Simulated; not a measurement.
Molecular dynamics of H₇C₈N₄O₄, charge -1

Input:

```yaml
accuracy: low
crystal:
  lattice:
    - [3.7376, 0.0, 0.0]
    - [0.0, 11.0011, 0.0]
    - [-0.674901, 0.0, 5.678434]
  atoms:
    - { symbol: H, position: [0.19156067, 0.32017716, 0.20458016] }
    - { symbol: H, position: [1.10055478, 0.76328937, 0.16606053] }
    - { symbol: H, position: [0.7942114, 0.69486607, 0.67810629] }
    - { symbol: H, position: [-0.17261603, 0.20744194, 0.98669853] }
    - { symbol: H, position: [0.32268972, 0.52045766, 0.87944138] }
    - { symbol: H, position: [0.43368278, 0.01321142, 0.74621939] }
    - { symbol: H, position: [0.52962388, 0.91248028, 0.42268045] }
    - { symbol: C, position: [0.07969641, 0.41028179, 0.3102331] }
    - { symbol: C, position: [1.08646056, 0.86322243, 0.08713046] }
    - { symbol: C, position: [0.9361053, 0.61006623, 0.57355556] }
    - { symbol: C, position: [-0.1204699, 0.10943494, 1.0338837] }
    - { symbol: C, position: [0.14365117, 0.5210609, 0.69068826] }
    - { symbol: C, position: [0.70620513, 0.01887256, 0.90069827] }
    - { symbol: C, position: [0.84499824, 0.50519345, 0.18152355] }
    - { symbol: C, position: [0.2805903, 0.94654937, 0.2507518] }
    - { symbol: "N", position: [0.19085787, 0.42315038, 0.54885109] }
    - { symbol: "N", position: [0.79879024, 0.89633964, 0.93894428] }
    - { symbol: "N", position: [0.80432821, 0.60018278, 0.33562688] }
    - { symbol: "N", position: [0.19512697, 0.07469655, 0.19375027] }
    - { symbol: O, position: [0.38397409, 0.32672864, 0.63839763] }
    - { symbol: O, position: [0.62350519, 0.82300391, 0.81698976] }
    - { symbol: O, position: [0.60547947, 0.70628285, 0.23669025] }
    - { symbol: O, position: [0.43089573, 0.16971206, 0.25698435] }
total_charge: -1
basis:
  ecutwfc: 420.0
kpoints:
  mp_grid: { grid: [3, 1, 2] }
hamiltonian:
  xc: pbe
  dispersion: d3bj
scf:
  occupations: { method: fermi_dirac, width: 0.05 }
  lower_state_search: "off"
md:
  timestep: 0.5
  n_steps: 190
  ensemble: nve
  temperature: 1560.0
  initial_velocities: maxwell_boltzmann
  seed: 79988
```

Run as:

```bash
$ dft run input.yaml --threads 1 --pin off --max-ram 3072MiB --backend cpu --events-out ev --progress --plain --runs-dir out
```

It goes on from the last frame of an earlier run, with new velocities.

Output, in part (step lines):

```
md step     0: t =     0.00 fs  T =  1560.0 K  F+E_penalty+E_count = -5905.87640469 eV  E_kin = 4.436203 eV  conserved = -5901.44020153 eV  (13 SCF iters)
[... lines left out ...]
```

The steps, from the saved trajectory:

| time (fs) | T (K) | potential energy less start (eV) | conserved less start (meV/atom) |
| --- | --- | --- | --- |
| 0.0 | 1560 | 0.000 | 0.00 |
| 3.0 | 1930 | -1.069 | -0.76 |
| 6.0 | 2075 | -1.493 | -1.27 |
| 9.0 | 1684 | -0.367 | -0.69 |
| 12.0 | 1459 | 0.283 | -0.19 |
| 15.0 | 1270 | 0.823 | -0.11 |
| 18.0 | 1763 | -0.608 | -1.32 |
| 21.0 | 1744 | -0.539 | -0.74 |
| 24.0 | 1911 | -1.012 | -0.56 |
| 27.0 | 1738 | -0.504 | 0.12 |
| 30.0 | 2096 | -1.539 | -0.69 |
| 33.0 | 1709 | -0.439 | -0.64 |
| 36.0 | 1368 | 0.535 | -0.51 |
| 39.0 | 1316 | 0.683 | -0.46 |
| 42.0 | 1590 | -0.089 | -0.20 |
| 45.0 | 1931 | -1.062 | -0.29 |
| 48.0 | 1851 | -0.833 | -0.26 |
| 51.0 | 1918 | -1.041 | -0.96 |
| 54.0 | 1677 | -0.349 | -0.68 |
| 57.0 | 1594 | -0.108 | -0.55 |
| 60.0 | 1491 | 0.195 | -0.05 |
| 63.0 | 1679 | -0.352 | -0.60 |
| 66.0 | 1813 | -0.735 | -0.69 |
| 69.0 | 2071 | -1.471 | -0.72 |
| 72.0 | 2181 | -1.778 | -0.52 |
| 75.0 | 1677 | -0.335 | -0.05 |
| 78.0 | 1596 | -0.116 | -0.59 |
| 81.0 | 1164 | 1.126 | 0.02 |
| 84.0 | 1655 | -0.286 | -0.70 |
| 87.0 | 1646 | -0.247 | -0.13 |
| 90.0 | 2131 | -1.636 | -0.50 |
| 93.0 | 2006 | -1.266 | 0.03 |

All steps were run. The conserved energy stayed within 1.4 meV per atom of its start (net change -0.94 meV per atom), so the integration is sound. A run of 0.095 ps of so small a system gives no equilibrium averages. Limits of this set-up: coarse k mesh, low accuracy level, charged cell in a uniform background, uncorrected.

Mean squared displacements from the first frame to the last, about the centre of mass: H 1.82 Å², C 0.54 Å², N 0.17 Å², O 0.44 Å².

Last frame:

```xyz
23
Lattice="3.7376 0.0000 0.0000 0.0000 11.0011 0.0000 -0.6749 0.0000 5.6784" Properties=species:S:1:pos:R:3
H 0.729 3.930 1.271
H 3.183 8.759 0.711
H 2.235 7.126 3.980
H 0.726 2.089 5.033
H 0.143 5.466 5.233
H 3.030 0.894 3.575
H 0.364 10.094 2.222
C 0.313 4.646 2.001
C 3.249 9.816 0.510
C 2.890 6.378 3.534
C -0.113 1.189 5.404
C 0.005 5.484 4.104
C 2.880 0.421 4.421
C 3.117 5.540 1.371
C 0.187 10.593 1.255
N 0.681 4.566 3.368
N 2.348 10.250 4.907
N 2.639 6.434 2.194
N 0.460 0.884 1.016
O 1.427 3.586 3.765
O 1.597 9.521 4.002
O 1.780 7.249 1.740
O 1.051 1.548 1.814
```

Run time: 12 min on 1 thread of Arm Neoverse V1, with other jobs on the host, peak memory 0.59 GiB.
